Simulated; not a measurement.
**TiI2: from a guess to a relaxed structure**

Where does this trial cell of TiI2 go when cell and atoms are let free?

Program: an electronic-structure code. Level of theory: DFT PBE, scalar-relativistic, plane waves, PAW. These are calculated values, not measurements.

1 further run of the same task is left out (it didn't finish).

### 1 The system as given

It takes space group P4/mmm (No. 123, tetragonal). Conventional cell: a = 3.416 Å, b = 3.416 Å, c = 18.000 Å, α = 90.00°, β = 90.00°, γ = 90.00°. Ti (site symmetry 4/mmm) has 8 I at 2.93 Å as nearest neighbours. I (site symmetry 4mm) has 4 Ti at 2.93 Å and 5 I at 3.32 to 3.42 Å as nearest neighbours.

Structure file:

```cif
data_structure
_symmetry_space_group_name_H-M 'P4/mmm'
_symmetry_Int_Tables_number 123
_cell_length_a 3.4162
_cell_length_b 3.4162
_cell_length_c 18.0000
_cell_angle_alpha 90.000
_cell_angle_beta 90.000
_cell_angle_gamma 90.000
_cell_volume 210.07
loop_
_atom_site_label
_atom_site_type_symbol
_atom_site_symmetry_multiplicity
_atom_site_Wyckoff_symbol
_atom_site_fract_x
_atom_site_fract_y
_atom_site_fract_z
_atom_site_occupancy
Ti1 Ti 1 b 0.00000 0.00000 0.50000 1
I1 I 2 h 0.50000 0.50000 0.59226 1
```

Recipe of the guess: species swapped into a sheet modelled on a layer of NdI2, with Ti on the Nd sites. Its size is a rough estimate.

Only a and b are periodic; c spans vacuum, so the box's volume, pressure and space group aren't properties of the sheet.

### 2 The guess as it stands, on a coarse mesh

Input file input.yaml:

```yaml
crystal:
  lattice:
    - [3.41623329, 0.0, 0.0]
    - [0.0, 3.41623329, 0.0]
    - [0.0, 0.0, 18.0]
  atoms:
    - { symbol: Ti, position: [0.0, 0.0, 0.5], spin: 1.0 }
    - { symbol: I, position: [0.5, 0.5, 0.5922557] }
    - { symbol: I, position: [0.5, 0.5, 0.4077443] }
  periodic: [true, true, false]
basis:
  ecutwfc: 420
kpoints:
  mp_grid: { grid: [6, 6, 1] }
hamiltonian:
  xc: pbe
scf:
  occupations: { method: gaussian, width: 0.1 }
  lower_state_search: "off"
output:
  forces: true
  stress: true
  eigenvalues: true
  populations: true
magnetization:
  spin_polarized: true
```

Started as:

```
> dft run input.yaml --threads 1 --pin off --max-ram 2048MiB --backend cpu --events-out ev --progress --plain --runs-dir out
```

Log, cut to the lines that bear on the results:

```text
Warning: crystal.periodic: the lattice vector that does not repeat stood 0.000° off the slab's normal, 18.000 Å along it as the deck builds it. The run solves the slab on a vector along the normal, 30.442 Å long, with every atom where it was (on the deck's vector they left 14.68 Å outside [...]
Warning: RAYON_NUM_THREADS=1 ignored (pool sized by the plan → 1); use --threads N
[...]
Pseudopotentials: kind: paw
Pseudopotential: Ti, paw, valence charge 12, recommended cutoff 420 eV (normal), Ti.paw
Pseudopotential: I, paw, valence charge 17, recommended cutoff 420 eV (normal), I.paw
Functional definition: PBE
[...]
Crystal: 3 atoms, lattice volume = 355.283 Å³
Basis set: ecut = 420 eV, 6945 PW (Γ), exchange–correlation on 48×48×432 points (8 copies of the dense FFT grid, shifted against one another)
Bands: 29, of which v1, the nominal top of the filled ones, is band 23 counted from 1 (22 counted from 0)
Symmetry: 16 space group operations
Space group: P4/mmm (ITA 123), of the structure as read, at distance tolerance 7.1e-5 Å
Magnetic group: BNS 123.339 (UNI 999), of the structure as read, at distance tolerance 7.1e-5 Å
k-points: 10 of 36
[...]
Starting moments: Σ|m| = 1 μB on 1 of 3 sites
[...]
SCF iter   1: F=—  HF=-17526.860956 eV  |F-HF|=—  |Δ(HF+E_count)|=         —  Δρ=1.23e-2 (↑6.98e-3 ↓1.23e-2)  dr2=3.27e0  dr2_m=1.46e-1  M=0.569 μB ∫|m|=0.789 μB  β_m=0.30  ethr=3.10e-3  ⟨swp⟩=15.7  Hψ=4147  notcnv=0
[...]
spin=Collinear: LDOS preconditioning applied to the charge; magnetization (m = ρ↑ − ρ↓) channel mixes plain (no charge-response kernel on spin).
[...]
spin-set hold released at iteration 8 (site moments contracting): the magnetisation degrees of freedom join the quasi-Newton model from the next iteration; the mixer history was flushed
[...]
SCF iter  18: F=-17526.522211 eV  HF=-17526.522211 eV  |F-HF|=4.01e-9  |Δ(HF+E_count)|=   7.20e-8  Δρ=2.74e-7 (↑2.31e-7 ↓2.74e-7)  dr2=2.71e-10  dr2_m=1.76e-10  M=0.337 μB ∫|m|=0.421 μB  ethr=2.07e-11  ⟨swp⟩=4.4  Hψ=2674  notcnv=0
[...]
SCF converged after 18 iterations
Magnetization: 0.3370 μB (23.1685 up, 22.8315 down)
Absolute magnetization: 0.4228 μB (∫|ρ↑−ρ↓|, with the PAW one-centre terms)
Spin contamination: 0.0196 ħ² per cell (⟨S²⟩ above its minimum at these occupations)
Per-site moments (μB) at R_I (Å): [(0.2905448782948338, 1.2091898339982377), (-0.010898515891141412, 1.2091898339982377), (-0.010898515891141191, 1.209189833998238)]
Free energy (F): -17526.522211 eV
[...]
E sigma→0 (E₀):  -17526.518700 eV
Entropy (-TS):   -0.007022 eV (-2.341 meV/atom)
Fermi energy:    -3.810762 eV
[...]
--- Forces (eV/Å), atoms counted from 1 ---
  atom   1  Ti    -0.00000000    -0.00000000     0.00000000
  atom   2  I      0.00000000     0.00000000     0.65080319
  atom   3  I      0.00000000     0.00000000    -0.65080319
[...]
--- 2D stress c σ (N/m, compression-positive) ---
        3.660520       0.000000       0.000000
        0.000000       3.660520       0.000000
        0.000000       0.000000       0.000000
  P = ½ c Tr σ = 3.6605 N/m
--- Band table (eV; the first three rows and the last of 20) ---
[...]
  ° read free of the cell's end (the report's vacuum.weakly_bound_levels)
--- Löwdin populations: 3 sites ---
  site symbol       q [e]    m [muB]
     0     Ti     11.6357     0.3615
     1      I     17.0478    -0.0191
     2      I     17.0478    -0.0191
  spilling = 0.005840 (of n_electrons = 46.000000)
```

Run time: 68 s. Hardware: 1 thread of Arm Neoverse N1, shared host; peak memory 0.69 GiB.

By site:

```csv
atom,moment in the atom's sphere (μB),Löwdin electrons
Ti1,0.29,11.64
I2,-0.01,17.05
I3,-0.01,17.05
```

The Löwdin counts miss 0.27 of the 46 electrons, which the atomic orbitals do not span, so they are no charges.

The probe gives largest force 0.65 eV/Å, gap on this mesh none (metal). A cheap, loose relaxation comes first.

### 3 Coarse relaxation

input.yaml: that of step 2 with these lines changed.

```diff
@@ -26 +26,6 @@
   spin_polarized: true
+relax:
+  adjacent_minimum: "off"
+  f_tol: 0.04
+  max_steps: 70
+  cell: { stress_2d_tol: 0.16 }
```

Started as:

```
> dft run input.yaml --threads 1 --pin off --max-ram 2048MiB --backend cpu --events-out ev --progress --plain --runs-dir out
```

Log:

```text
Warning: crystal.periodic: the lattice vector that does not repeat stood 0.000° off the slab's normal, 18.000 Å along it as the deck builds it. The run solves the slab on a vector along the normal, 30.442 Å long, with every atom where it was (on the deck's vector they left 14.68 Å outside them, and the widest stretch free of ions among them is 1.66 Å). A fractional position that the run reports is one of the run's cell, which starts as this one, and not of the deck's: it goes into a deck with that cell's vectors. The slab on that cell runs as it stands in a deck that lists each atom with its symbol and moment, types crystal.periodic and leaves out crystal.checkpoint, crystal.saddle_side, crystal.structure_sha256, crystal.space_group, crystal.setting, crystal.reduce_to_primitive, crystal.supercell, crystal.defects and each atom's wyckoff. Where those keys changed the vectors of the plane, lay the indices of each lattice_plane and lattice_line anew on these rows. Along the normal they count this vector already. An outside_sphere can name other atoms there (type this run's as sites). In the order of the run's atom list the slab is: crystal.lattice: [[3.41623329, 0.0, 0.0], [0.0, 3.41623329, 0.0], [0.0, 0.0, 30.442410400000004]]; position: [0.0, 0.0, 0.2956401901736401]; position: [0.5, 0.5, 0.3501891755588447]; position: [0.5, 0.5, 0.24109120478843554];
Warning: RAYON_NUM_THREADS=1 ignored (pool sized by the plan → 1); use --threads N
crystal.periodic: the lattice vector that does not repeat stood 0.000° off the slab's normal, 18.000 Å along it as the deck builds it. The run solves the slab on a vector along the normal, 30.442 Å long, with every atom where it was (on the deck's vector they left 14.68 Å outside them, and the widest stretch free of ions among them is 1.66 Å). A fractional position that the run reports is one of the run's cell, which starts as this one, and not of the deck's: it goes into a deck with that cell's vectors. The slab on that cell runs as it stands in a deck that lists each atom with its symbol and moment, types crystal.periodic and leaves out crystal.checkpoint, crystal.saddle_side, crystal.structure_sha256, crystal.space_group, crystal.setting, crystal.reduce_to_primitive, crystal.supercell, crystal.defects and each atom's wyckoff. Where those keys changed the vectors of the plane, lay the indices of each lattice_plane and lattice_line anew on these rows. Along the normal they count this vector already. An outside_sphere can name other atoms there (type this run's as sites). In the order of the run's atom list the slab is: crystal.lattice: [[3.41623329, 0.0, 0.0], [0.0, 3.41623329, 0.0], [0.0, 0.0, 30.442410400000004]]; position: [0.0, 0.0, 0.2956401901736401]; position: [0.5, 0.5, 0.3501891755588447]; position: [0.5, 0.5, 0.24109120478843554];
Engine: dft, aarch64-unknown-linux-gnu
[... 4 set-up lines as earlier in the session ...]
  parameter kappa = 0.804
  parameter beta = 0.06672455060314922
  exchange = pbe_x(kappa = kappa, mu = beta*pi^2/3)
  correlation = pbe_c(beta = beta)
Crystal: 3 atoms, lattice volume = 355.283 Å³
Basis set: ecut = 420 eV, 6945 PW (Γ), exchange–correlation on 48×48×432 points (8 copies of the dense FFT grid, shifted against one another)
Bands: 29, of which v1, the nominal top of the filled ones, is band 23 counted from 1 (22 counted from 0)
[... 2 set-up lines as earlier in the session ...]
Magnetic group: BNS 123.339 (UNI 999), of the structure as read, at distance tolerance 7.1e-5 Å
k-points: 10 of 36
Non-local potential: Ti, projectors of the file, l = 0: 3, l = 1: 2, l = 2: 3, l = 3: 1
Non-local potential: I, projectors of the file, l = 0: 2, l = 1: 2, l = 2: 2, l = 3: 2
PAW form: soft (Blöchl's): semilocal exchange-correlation on the pseudo side does not see the compensation charge
PAW one-centre angular grid: Ti, 590 points (default); XC on 64 Gauss nodes
PAW one-centre angular grid: I, 590 points (default); XC on 64 Gauss nodes
Initial density: superposition of atomic densities (neutral atoms: chi_scale 0, normalization atom)
Starting moments: Σ|m| = 1 μB on 1 of 3 sites
Initial wavefunctions: pseudopotential atomic-orbital guess
Functional: x = pbe(κ = 0.804, μ = 0.2195149727645171), c = pbe(β = 0.06672455060314922)
SCF iter   1: F=—  HF=-17526.860956 eV  |F-HF|=—  |Δ(HF+E_count)|=         —  Δρ=1.23e-2 (↑6.98e-3 ↓1.23e-2)  dr2=3.27e0  dr2_m=1.46e-1  M=0.569 μB ∫|m|=0.789 μB  β_m=0.30  ethr=3.10e-3  ⟨swp⟩=15.7  Hψ=4147  notcnv=0
preconditioner: auto → LDOS  [metal: Δε(μ)=0.053 eV  Ē_g=7.960 eV  σ=0.100 eV  W_gap=0.29  n_scr=38 (ndim 8)  ℏωp=8.4 eV  f_vac=0.755  D(μ)=2.55/eV (n_scr^D=10)]
spin=Collinear: LDOS preconditioning applied to the charge; magnetization (m = ρ↑ − ρ↓) channel mixes plain (no charge-response kernel on spin).
SCF iter   2: F=—  HF=-17526.563809 eV  |F-HF|=—  |Δ(HF+E_count)|=   2.97e-1  Δρ=9.02e-3 (↑5.61e-3 ↓9.02e-3)  dr2=1.03e0  dr2_m=1.01e-1  M=0.523 μB ∫|m|=0.709 μB  β_m=0.30  ethr=3.10e-3  ⟨swp⟩=2.9  Hψ=908  notcnv=0  defer=22
SCF iter   3: F=—  HF=-17526.476448 eV  |F-HF|=—  |Δ(HF+E_count)|=   8.74e-2  Δρ=6.26e-3 (↑5.01e-3 ↓6.26e-3)  dr2=7.40e-2  dr2_m=8.21e-2  M=0.456 μB ∫|m|=0.605 μB  β_m=0.30  ethr=2.23e-3  ⟨swp⟩=3.2  Hψ=967  notcnv=0  defer=23
SCF iter   4: F=—  HF=-17526.499653 eV  |F-HF|=—  |Δ(HF+E_count)|=   2.32e-2  Δρ=4.94e-3 (↑4.94e-3 ↓4.69e-3)  dr2=4.42e-2  dr2_m=7.04e-2  M=0.370 μB ∫|m|=0.511 μB  β_m=0.30  ethr=1.61e-4  ⟨swp⟩=3.5  Hψ=1496  notcnv=0  defer=25
SCF iter   5: F=—  HF=-17526.500794 eV  |F-HF|=—  |Δ(HF+E_count)|=   1.14e-3  Δρ=3.62e-3 (↑3.50e-3 ↓3.62e-3)  dr2=2.47e-3  dr2_m=4.01e-2  M=0.364 μB ∫|m|=0.489 μB  β_m=0.30  ethr=9.61e-5  ⟨swp⟩=3.0  Hψ=1170  notcnv=0  defer=25
SCF iter   6: F=—  HF=-17526.509132 eV  |F-HF|=—  |Δ(HF+E_count)|=   8.34e-3  Δρ=2.77e-3 (↑2.77e-3 ↓2.76e-3)  dr2=2.25e-4  dr2_m=2.48e-2  M=0.349 μB ∫|m|=0.463 μB  β_m=0.30  ethr=5.37e-6  ⟨swp⟩=3.8  Hψ=1317  notcnv=0  defer=25
SCF iter   7: F=—  HF=-17526.514004 eV  |F-HF|=—  |Δ(HF+E_count)|=   4.87e-3  Δρ=2.17e-3 (↑2.14e-3 ↓2.17e-3)  dr2=7.42e-5  dr2_m=1.50e-2  M=0.340 μB ∫|m|=0.446 μB  β_m=0.30  ethr=4.88e-7  ⟨swp⟩=3.0  Hψ=1190  notcnv=0  defer=25
SCF iter   8: F=—  HF=-17526.517124 eV  |F-HF|=—  |Δ(HF+E_count)|=   3.12e-3  Δρ=1.68e-3 (↑1.66e-3 ↓1.68e-3)  dr2=1.24e-5  dr2_m=9.11e-3  M=0.334 μB ∫|m|=0.433 μB  β_m=0.30  ethr=1.61e-7  ⟨swp⟩=3.4  Hψ=1254  notcnv=0  defer=25
Mixer restart at iter 8: flushing history
spin-set hold released at iteration 8 (site moments contracting): the magnetisation degrees of freedom join the quasi-Newton model from the next iteration; the mixer history was flushed
SCF iter   9: F=—  HF=-17526.519002 eV  |F-HF|=—  |Δ(HF+E_count)|=   1.88e-3  Δρ=1.31e-3 (↑1.30e-3 ↓1.31e-3)  dr2=7.61e-6  dr2_m=5.54e-3  M=0.329 μB ∫|m|=0.424 μB  β_m=0.62  ethr=2.69e-8  ⟨swp⟩=4.2  Hψ=1329  notcnv=0  defer=25
SCF iter  10: F=—  HF=-17526.522137 eV  |F-HF|=—  |Δ(HF+E_count)|=   3.14e-3  Δρ=1.12e-4 (↑1.12e-4 ↓7.86e-5)  dr2=3.49e-5  dr2_m=2.69e-5  M=0.316 μB ∫|m|=0.397 μB  β_m=0.67  ethr=1.65e-8  ⟨swp⟩=5.2  Hψ=1809  notcnv=0  defer=25
SCF iter  11: F=—  HF=-17526.522172 eV  |F-HF|=—  |Δ(HF+E_count)|=   3.54e-5  Δρ=5.42e-5 (↑4.88e-5 ↓5.42e-5)  dr2=1.63e-5  dr2_m=7.49e-6  M=0.316 μB ∫|m|=0.397 μB  β_m=0.72  ethr=1.65e-8  ⟨swp⟩=4.0  Hψ=1324  notcnv=0  defer=25
SCF iter  12: F=—  HF=-17526.522182 eV  |F-HF|=—  |Δ(HF+E_count)|=   9.82e-6  Δρ=3.64e-5 (↑3.11e-5 ↓3.64e-5)  dr2=1.57e-6  dr2_m=3.58e-6  M=0.317 μB ∫|m|=0.398 μB  β_m=0.86  ethr=1.65e-8  ⟨swp⟩=3.0  Hψ=1162  notcnv=0  defer=25
SCF iter  13: F=—  HF=-17526.522191 eV  |F-HF|=—  |Δ(HF+E_count)|=   8.84e-6  Δρ=3.40e-5 (↑3.40e-5 ↓2.08e-5)  dr2=7.28e-7  dr2_m=2.37e-6  M=0.319 μB ∫|m|=0.400 μB  β_m=0.93  ethr=3.42e-9  ⟨swp⟩=3.2  Hψ=1260  notcnv=0  defer=25
SCF iter  14: F=—  HF=-17526.522198 eV  |F-HF|=—  |Δ(HF+E_count)|=   7.55e-6  Δρ=2.09e-5 (↑2.06e-5 ↓2.09e-5)  dr2=4.37e-7  dr2_m=1.34e-6  M=0.322 μB ∫|m|=0.404 μB  β_m=0.97  ethr=1.58e-9  ⟨swp⟩=3.5  Hψ=1272  notcnv=0  defer=25
SCF iter  15: F=—  HF=-17526.522208 eV  |F-HF|=—  |Δ(HF+E_count)|=   9.71e-6  Δρ=1.36e-5 (↑1.36e-5 ↓1.01e-5)  dr2=1.09e-6  dr2_m=2.96e-7  M=0.329 μB ∫|m|=0.412 μB  β_m=0.81  ethr=9.50e-10  ⟨swp⟩=4.4  Hψ=1420  notcnv=0  defer=25
iter 16 did not close the SCF: its close was put off for a magnetic moment that had not settled (scf_convergence_deferred on its scf_iter line)
SCF iter  16: F=-17526.522210 eV  HF=-17526.522210 eV  |F-HF|=1.58e-7  |Δ(HF+E_count)|=   1.99e-6  Δρ=5.23e-6 (↑5.23e-6 ↓4.27e-6)  dr2=4.27e-8  dr2_m=6.39e-8  M=0.333 μB ∫|m|=0.416 μB  β_m=0.84  ethr=2.17e-10  ⟨swp⟩=16.6  Hψ=4068  notcnv=0
iter 17 did not close the SCF: its close was put off for a magnetic moment that had not settled (scf_convergence_deferred on its scf_iter line)
SCF iter  17: F=-17526.522211 eV  HF=-17526.522211 eV  |F-HF|=5.37e-9  |Δ(HF+E_count)|=   8.14e-7  Δρ=1.92e-6 (↑1.92e-6 ↓1.19e-6)  dr2=9.51e-9  dr2_m=6.43e-9  M=0.336 μB ∫|m|=0.419 μB  β_m=0.84  ethr=9.29e-11  ⟨swp⟩=6.2  Hψ=2878  notcnv=0
SCF iter  18: F=-17526.522211 eV  HF=-17526.522211 eV  |F-HF|=4.11e-9  |Δ(HF+E_count)|=   7.19e-8  Δρ=2.74e-7 (↑2.31e-7 ↓2.74e-7)  dr2=2.72e-10  dr2_m=1.76e-10  M=0.337 μB ∫|m|=0.421 μB  ethr=2.07e-11  ⟨swp⟩=4.4  Hψ=2661  notcnv=0
SCF 1 converged in 18 iterations: F = -17526.522211 eV  dr2 = 2.72e-10
relax step   1: F+E_penalty+E_count = -17526.52221078 eV  Δ(F+E_penalty+E_count) = +0.000e0 eV  max|allowed force component| = 6.508e-1 eV/Å  Δτ_max = 0.0000 Å  P = +3.661 N/m  Ω = 355.283 Å³  fix = [c, alpha, beta]  reactions: c +0.000 N/m  (18 SCF iters, dr2 threshold 1.00e-7 eV, accepted)
[... 21 lines left out ...]
relax step   2: F+E_penalty+E_count = -17526.56071035 eV  Δ(F+E_penalty+E_count) = -3.850e-2 eV  max|allowed force component| = 7.110e-1 eV/Å  Δτ_max = 0.1687 Å  P = +1.060 N/m  Ω = 370.260 Å³  energy of the carried Pulay correction = -4.118e-4 eV  fix = [c, alpha, beta]  reactions: c +0.000 N/m  (10 SCF iters, dr2 threshold 3.00e-7 eV, accepted)
[... 17 lines left out ...]
relax step   3: F+E_penalty+E_count = -17526.64475508 eV  Δ(F+E_penalty+E_count) = -8.404e-2 eV  max|allowed force component| = 8.729e-2 eV/Å  Δτ_max = 0.0911 Å  P = +0.001 N/m  Ω = 378.251 Å³  energy of the carried Pulay correction = -6.246e-4 eV  fix = [c, alpha, beta]  reactions: c +0.000 N/m  (9 SCF iters, dr2 threshold 3.00e-7 eV, accepted)
[... 16 lines left out ...]
relax step   4: F+E_penalty+E_count = -17526.64565697 eV  Δ(F+E_penalty+E_count) = -9.019e-4 eV  max|allowed force component| = 1.437e-2 eV/Å  Δτ_max = 0.0124 Å  P = -0.024 N/m  Ω = 378.472 Å³  energy of the carried Pulay correction = -6.304e-4 eV  fix = [c, alpha, beta]  reactions: c +0.000 N/m  (8 SCF iters, dr2 threshold 3.00e-7 eV, accepted)
[... 20 lines left out ...]
relax step   5: F+E_penalty+E_count = -17526.64621169 eV  Δ(F+E_penalty+E_count) = -5.547e-4 eV  max|allowed force component| = 1.439e-2 eV/Å  Δτ_max = 0.0000 Å  P = -0.025 N/m  Ω = 378.472 Å³  fix = [c, alpha, beta]  reactions: c +0.000 N/m  stress off target by 2.49e-2 N/m on what of the cell is left free  SCF on the basis re-selected at this cell (its energy is not comparable with the rows above)  (15 SCF iters)
basis re-selected at this cell: Δ(F+E_penalty+E_count) = -5.547e-4 eV, ΔP = -0.001 N/m vs the last step (what re-selecting the basis moved, of the pressure what is left beyond the Pulay correction that the steps carried, after the strain that the cell walked since its last selection, with what the two solves' SCF thresholds leave and, on support functions, any second-order correction that the steps lacked; it is no measure of the basis error at this ecutwfc). This SCF's stress stands 2.49e-2 N/m from its target on what of the cell is left free (relax.cell.stress_2d_tol is 1.60e-1 N/m) and its largest allowed force component is 1.44e-2 eV/Å (relax.f_tol is 4.00e-2 eV/Å): within both
SCF converged after 15 iterations
Magnetization: 0.4844 μB (23.2422 up, 22.7578 down)
Absolute magnetization: 0.6209 μB (∫|ρ↑−ρ↓|, with the PAW one-centre terms)
Spin contamination: 0.0551 ħ² per cell (⟨S²⟩ above its minimum at these occupations)
Per-site moments (μB) at R_I (Å): [(0.43073716443849425, 1.250805972724539), (-0.016498634784872228, 1.250805972724539), (-0.016498634784872446, 1.2508059727245402)]
Free energy (F): -17526.646212 eV
Harris-Foulkes:  -17526.646212 eV  (|F-HF|=2.91e-11)
Internal energy: -17526.643669 eV  (E = F + TS)
E sigma→0 (E₀):  -17526.644941 eV
Entropy (-TS):   -0.002542 eV (-0.847 meV/atom)
Fermi energy:    -3.981118 eV
--- Per-component energies (eV) ---
  E_band       = -1528.269911
  E_kinetic    = 650.096854
  E_local      = -93778.118617  (includes V_loc(G=0)·N_el)
  E_nonlocal   = -170.956603
  E_hartree    = 46576.920754
  E_xc         = -353.424905
  E_vxc        = -378.952943  (∫ρ·V_xc dr)
  E_paw        = -10680.507219  (= ΣΔE_a)
  E_vpaw       = -1004.180547  (= ΣTr[D̂ρ^β])
  E_aug_tail   = 0.000081  (compensation charges beyond the density's cutoff)
  E_ewald      = 40229.345986
  E_smearing   = -0.002542  (= −TS)
  E_closure    = 0.000000  (closes the sum)
  Σ components = -17526.646212   (vs F -17526.646212, Δ=0.00e0)
--- Forces (eV/Å), atoms counted from 1 ---
  atom   1  Ti    -0.00000000     0.00000000     0.00000000
  atom   2  I      0.00000000     0.00000000     0.01438934
  atom   3  I      0.00000000     0.00000000    -0.01438934
  max |Σ_I F_I| component: 3.16e-30 eV/Å
--- 2D stress c σ (N/m, compression-positive) ---
       -0.024886       0.000000       0.000000
        0.000000      -0.024886       0.000000
        0.000000       0.000000       0.000000
  P = ½ c Tr σ = -0.0249 N/m
--- Band table (eV; the first three rows and the last of 20) ---
  k-point 0 ↑: bands = ["-61.8344", "-50.0783", "-50.0781", "-50.0701", "-50.0700", "-50.0510", "-50.0510", "-50.0507", "-50.0495", "-50.0495", "-50.0448", "-38.2706", "-37.9995", "-37.9995", "-18.9030", "-18.2310", "-10.0714", "-7.1979", "-6.2635", "-6.2635", "-6.0506", "-6.0506", "-5.2696", "-4.4480", "-3.3839", "-2.3273", "-2.3273", "-1.5312", "-0.5165"]
[... 3 lines left out ...]
--- Relaxed structure (4 steps of the walk, 4 accepted, 1 SCFs on fresh bases) ---
  F+E_penalty+E_count = -17526.64621169 eV   max|allowed force component| = 1.439e-2 eV/Å   (the final SCF, on the basis selected at the relaxed cell)
  cell:  # Å, volume = 378.4716 Å³
    - [3.525958029409096, -1.1147510574655431e-33, 0.0]
    - [-1.1147510574655431e-33, 3.525958029409096, 0.0]
    - [0.0, 0.0, 30.442410400000004]
  atoms:
    - { symbol: Ti, position: [1.7617447537401963e-36, -7.340603140584154e-37, 0.2956401901736401] }
    - { symbol: I, position: [0.49999999999999994, 0.49999999999999994, 0.35233089882030755] }
    - { symbol: I, position: [0.49999999999999994, 0.49999999999999994, 0.2389494815269726] }
--- Löwdin populations: 3 sites ---
  site symbol       q [e]    m [muB]
     0     Ti     11.5233     0.5237
     1      I     17.1224    -0.0268
     2      I     17.1224    -0.0268
  spilling = 0.005042 (of n_electrons = 46.000000)
```

It took 4.2 min on 1 thread of Arm Neoverse N1, shared host; peak memory 0.72 GiB.

Step by step:

```csv
step,energy from step 1 (eV/cell),largest force component (eV/Å),area (Å²)
1,0.0000,0.6508,11.671
2,-0.0385,0.7110,12.163
3,-0.1225,0.0873,12.425
4,-0.1234,0.0144,12.432
5,-0.1240,0.0144,12.432
```

Step 1 is the start. The plane-wave basis is chosen anew at step 5, where the geometry repeats and the energy can jump. The program itself set the box along c to 30.4 Å, to cut off the images.

```csv
,before,after
a (Å),3.416,3.526
b (Å),3.416,3.526
γ (°),90.0,90.0
area (Å²/atom),3.89,4.14
thickness between outermost nuclei (Å),3.32,3.45
shortest distance (Å),2.931,3.032
layer group,p4/mmm (No. 61),p4/mmm (No. 61)
```

Per atom:

```csv
atom,moment in the atom's sphere (μB),Löwdin electrons
Ti1,0.43,11.52
I2,-0.02,17.12
I3,-0.02,17.12
```

The Löwdin counts miss 0.23 of the 46 electrons, which the atomic orbitals do not span, so they are no charges.

[end of part 1 of 2]
